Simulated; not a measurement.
# LuPd: stress in a strained cell

LuPd is deformed so: equal xx and yy strain of -1 %. What stress and forces result, by LAPW, PAW and all-electron datasets made for the crystal?

Program: an electronic-structure code. Level of theory: DFT PBEsol, scalar-relativistic. These are calculated values, not measurements.

## Step 1: Starting point

Symmetry: Pm-3m, No. 221, cubic system. Conventional cell: a = 3.415 Å, b = 3.415 Å, c = 3.415 Å, α = 90.00°, β = 90.00°, γ = 90.00°. Around Lu (site symmetry m-3m) lie 8 Pd at 2.96 Å. Pd (site symmetry m-3m) has 8 Lu at 2.96 Å as nearest neighbours.

Structure file:

```cif
data_structure
_symmetry_space_group_name_H-M 'P 1'
_symmetry_Int_Tables_number 1
_cell_length_a 3.4150
_cell_length_b 3.4150
_cell_length_c 3.4150
_cell_angle_alpha 90.000
_cell_angle_beta 90.000
_cell_angle_gamma 90.000
_cell_volume 39.83
loop_
_atom_site_label
_atom_site_type_symbol
_atom_site_fract_x
_atom_site_fract_y
_atom_site_fract_z
_atom_site_occupancy
Lu1 Lu 0.00000 0.00000 0.00000 1
Pd1 Pd 0.50000 0.50000 0.50000 1
```

Atoms are numbered in the order of the input: Lu1, Pd2.

## Step 2: The deformed structure

Space group Pm-3m before, P4/mmm after.

## Step 3: Full-potential LAPW

Contents of input.yaml:

```yaml
crystal:
  lattice:
    - [3.38085, 0.0, 0.0]
    - [0.0, 3.38085, 0.0]
    - [0.0, 0.0, 3.415]
  atoms:
    - { symbol: Lu, position: [0.0, 0.0, 0.0] }
    - { symbol: Pd, position: [0.5, 0.5, 0.5] }
kpoints:
  mp_grid: { grid: [10, 10, 10] }
  band_path:
    path:
      - [0.0, 0.0, 0.0]
      - [0.0, 0.5, 0.0]
      - [0.5, 0.5, 0.0]
      - [0.0, 0.0, 0.0]
      - [0.0, 0.0, 0.5]
      - [0.0, 0.5, 0.5]
      - [0.5, 0.5, 0.5]
      - [0.0, 0.0, 0.5]
      - [0.0, 0.5, 0.0]
    npoints: 5
scf:
  occupations: { method: fermi_dirac, width: 0.05 }
hamiltonian:
  xc: pbesol
  pseudopotentials: { kind: all_electron, lapw: { basis_error: 0.0005 } }
output:
  forces: true
  stress: true
  eigenvalues: true
```

Launch:

```bash
> dft run input.yaml --threads 1 --pin off --max-ram 3072MiB --backend cpu --events-out ev --progress --plain --runs-dir out
```

Log, shortened:

```text
LAPW: plane waves up to 8.290 Å⁻¹, error target 5.0e-4 eV per atom; small_component_spin mean_spin; Pd in spheres of 1.432 Å, 28 of its electrons in bands, Dirac shells []; Lu in spheres of 1.506 Å, 41 of its electrons in bands, Dirac shells []
[...]
Pseudopotentials: kind: all_electron
Pseudopotential: Lu, LAPW, valence charge 41, Koelling and Harmon's equation, gaussian nucleus
Pseudopotential: Pd, LAPW, valence charge 28, Koelling and Harmon's equation, gaussian nucleus
Functional definition: PBEsol
[...]
Crystal: 2 atoms, lattice volume = 39.034 Å³
Basis set: ecut = 261.8120610562209 eV, 373 PW (Γ), exchange–correlation at level 2
Bands: 42, of which v1, the nominal top of the filled ones, is band 35 counted from 1 (34 counted from 0)
Symmetry: 16 space group operations
Space group: P4/mmm (ITA 123), of the structure as read, at distance tolerance 3.4e-5 Å
k-points: 126 of 1000
[...]
SCF iter   1: F=—  HF=-533367.586057 eV  |F-HF|=—  |Δ(HF+E_count)|=         —  Δρ=8.92e-2  dr2=5.12e0  ethr=7.42e-3  ⟨swp⟩=2.0  Hψ=30380  notcnv=0
[...]
the basis was enlarged: its passes take 135.4 KiB over the memory plan, 1 of 1 planned eigensolver slots
[...]
SCF iter  13: F=-533364.435553 eV  HF=-533364.435553 eV  |F-HF|=6.24e-8  |Δ(HF+E_count)|=   1.10e-7  Δρ=9.99e-6  dr2=3.93e-8  ethr=2.21e-10  ⟨swp⟩=2.0  Hψ=15630  notcnv=0
[...]
NSCF: frozen V_eff on 41 k-points
SCF converged after 13 iterations
Free energy (F): -533364.435553 eV
[...]
E sigma→0 (E₀):  -533364.428290 eV
Entropy (-TS):   -0.014526 eV (-7.263 meV/atom)
Fermi energy:    19.824908 eV
[...]
--- Forces (eV/Å), atoms counted from 1 ---
  atom   1  Lu    -0.00000000     0.00000000     0.00000000
  atom   2  Pd    -0.00000000     0.00000000     0.00000000
[...]
--- Stress (GPa, compression-positive) ---
        0.015871       0.000000       0.000000
        0.000000       0.015871       0.000000
        0.000000       0.000000      -0.261492
  P = ⅓ Tr σ = -0.0766 GPa (-0.766 kbar)
--- Band table (eV; the first three rows and the last of 126) ---
[...]
```

It took 54 s on 1 thread of Intel Xeon Platinum 8488C (Sapphire Rapids), shared host; peak memory 0.73 GiB.

In short: pressure -0.08 GPa; no gap.

## Step 4: Frozen-core PAW

Contents of input.yaml:

```yaml
crystal:
  lattice:
    - [3.38085, 0.0, 0.0]
    - [0.0, 3.38085, 0.0]
    - [0.0, 0.0, 3.415]
  atoms:
    - { symbol: Lu, position: [0.0, 0.0, 0.0] }
    - { symbol: Pd, position: [0.5, 0.5, 0.5] }
kpoints:
  mp_grid: { grid: [10, 10, 10] }
scf:
  occupations: { method: fermi_dirac, width: 0.05 }
hamiltonian:
  xc: pbesol
  pseudopotentials: { kind: paw }
output:
  forces: true
  stress: true
  eigenvalues: true
  efg: { contact_densities: true }
```

Launch:

```bash
> dft run input.yaml --threads 1 --pin off --max-ram 3072MiB --backend cpu --events-out ev --progress --plain --runs-dir out
```

Log, shortened:

```text
Pd, Lu: output.efg is read without spin–orbit coupling, which moves field gradients at and beside such atoms by some per cent and up to a factor of two; PAW files take it under magnetization.noncollinear and magnetization.spin_orbit
[...]
Pseudopotentials: kind: paw
Pseudopotential: Lu, paw, valence charge 25, recommended cutoff 420 eV (normal)
Pseudopotential: Pd, paw, valence charge 18, recommended cutoff 420 eV (normal)
[... 1 set-up line as earlier in the session ...]
[...]
Crystal: 2 atoms, lattice volume = 39.034 Å³
Basis set: ecut = 420 eV, 747 PW (Γ), exchange–correlation on 48×48×48 points (8 copies of the dense FFT grid, shifted against one another)
Bands: 26, of which v1, the nominal top of the filled ones, is band 22 counted from 1 (21 counted from 0)
[... 2 set-up lines as earlier in the session ...]
k-points: 126 of 1000
[...]
Free energy (F): -21519.935908 eV
[...]
E sigma→0 (E₀):  -21519.928645 eV
Entropy (-TS):   -0.014526 eV (-7.263 meV/atom)
Fermi energy:    18.232542 eV
[...]
--- Forces (eV/Å), atoms counted from 1 ---
  atom   1  Lu    -0.00000000     0.00000000     0.00000000
  atom   2  Pd     0.00000000     0.00000000     0.00000000
[...]
--- Stress (GPa, compression-positive) ---
        0.012323       0.000000       0.000000
        0.000000       0.012323       0.000000
        0.000000       0.000000      -0.265042
  P = ⅓ Tr σ = -0.0801 GPa (-0.801 kbar)
--- PAW observables at the nuclei: V_zz in 10²¹ V/m², potentials from the cell's mean, atoms counted from 1 ---
  atom   1  Lu V_zz =    -0.600251   η = 0.0000   by run symmetry: allowed
            electrostatic potential = -13874.187295 V   contact ρ = 6956103.233038 e/Å³
  atom   2  Pd V_zz =    -0.289008   η = 0.0000   by run symmetry: allowed
            electrostatic potential = -7253.166914 V   contact ρ = 864387.369739 e/Å³
--- Band table (eV; the first three rows and the last of 126) ---
[... band rows left out ...]
[...]
```

Run time: 6.7 s. Hardware: 1 thread of Intel Xeon Platinum 8488C (Sapphire Rapids), shared host; peak memory 0.5 GiB.

In short: pressure -0.08 GPa; no gap; Vzz Lu1 -0.60 (η = 0.00), Pd2 -0.29 (η = 0.00) (10²¹ V/m²).

## Step 5: All-electron PAW on datasets made for the crystal

Edit input.yaml of step 4 so:

```diff
@@ -14,3 +14,3 @@
   xc: pbesol
-  pseudopotentials: { kind: paw }
+  pseudopotentials: { kind: all_electron, datasets: crystal }
 output:
```

Launch:

```bash
> dft run input.yaml --threads 1 --pin off --max-ram 3072MiB --backend cpu --events-out ev --progress --plain --runs-dir out
```

Log, shortened:

```text
[...]
band count auto-derived: 28 (N_el = 43.0; filled up to band 22; 26 by the electrons, moments and atoms)
Pd, Lu: output.efg is read without spin–orbit coupling, which moves field gradients at and beside such atoms by some per cent and up to a factor of two; PAW files take it under magnetization.noncollinear and magnetization.spin_orbit
[...]
[... 1 set-up line as earlier in the session ...]
Pseudopotential: Lu, paw, valence charge 25, recommended cutoff 340 eV (normal), Koelling and Harmon's equation, gaussian nucleus
Pseudopotential: Pd, paw, valence charge 18, recommended cutoff 340 eV (normal), Koelling and Harmon's equation, gaussian nucleus
[... 1 set-up line as earlier in the session ...]
[...]
Crystal: 2 atoms, lattice volume = 39.034 Å³
Basis set: ecut = 340 eV, 555 PW (Γ), exchange–correlation on 48×48×48 points (8 copies of the dense FFT grid, shifted against one another)
[...]
Fermi energy:    19.824861 eV
[...]
  The terms above E_closure are by the made datasets' own strengths, without shells solved beside the bands.
--- Forces (eV/Å), atoms counted from 1 ---
  atom   1  Lu    -0.00000000     0.00000000     0.00000000
  atom   2  Pd    -0.00000000    -0.00000000     0.00000000
[...]
--- Stress (GPa, compression-positive) ---
        0.015837       0.000000       0.000000
        0.000000       0.015837       0.000000
        0.000000       0.000000      -0.261569
  P = ⅓ Tr σ = -0.0766 GPa (-0.766 kbar)
--- PAW observables at the nuclei: V_zz in 10²¹ V/m², potentials from the cell's mean, atoms counted from 1 ---
  atom   1  Lu V_zz =    -0.603706   η = 0.0000   by run symmetry: allowed
            electrostatic potential = -13871.518876 V   contact ρ = 6952982.214382 e/Å³
  atom   2  Pd V_zz =    -0.291794   η = 0.0000   by run symmetry: allowed
            electrostatic potential = -7251.380177 V   contact ρ = 864389.548881 e/Å³
--- Band table (eV; the first three rows and the last of 126) ---
[... band rows left out ...]
[...]
```

It took 25 s on 1 thread of Intel Xeon Platinum 8488C (Sapphire Rapids), shared host; peak memory 0.82 GiB.

This run gives: pressure -0.08 GPa; no gap; Vzz Lu1 -0.60 (η = 0.00), Pd2 -0.29 (η = 0.00) (10²¹ V/m²).

## Step 6: Side by side

Stress (GPa, compression positive):

```
          method    xx    yy     zz    yz    xz    xy
            LAPW  0.02  0.02  -0.26  0.00  0.00  0.00
             PAW  0.01  0.01  -0.27  0.00  0.00  0.00
crystal datasets  0.02  0.02  -0.26  0.00  0.00  0.00
```

| method | pressure (GPa) | Vzz Lu1 (10²¹ V/m²) | Vzz Pd2 (10²¹ V/m²) | SCF cycles, all passes |
| --- | --- | --- | --- | --- |
| LAPW | -0.08 | – | – | 13 |
| PAW | -0.08 | -0.60 | -0.29 | 8 |
| crystal datasets | -0.08 | -0.60 | -0.29 | 12 |

## Step 7: Outcome

| quantity | value |
| --- | --- |
| pressure | LAPW -0.08, PAW -0.08, crystal datasets -0.08 GPa |
| largest shear or deviatoric stress (LAPW) | 0.18 GPa |

In words: The largest part of the stress beyond the pressure is 0.18 GPa in size, in the zz component; the atoms are carried along and not relaxed. No run of the undeformed cell stands beside it, so the pressure holds what the given cell had before the change. PAW: stress within 0.01 GPa of LAPW. Crystal datasets: stress within 0.01 GPa of LAPW. Spin-orbit coupling is left out, though the cell holds Lu; in elements this heavy it can shift bands and gaps by tenths of an eV.
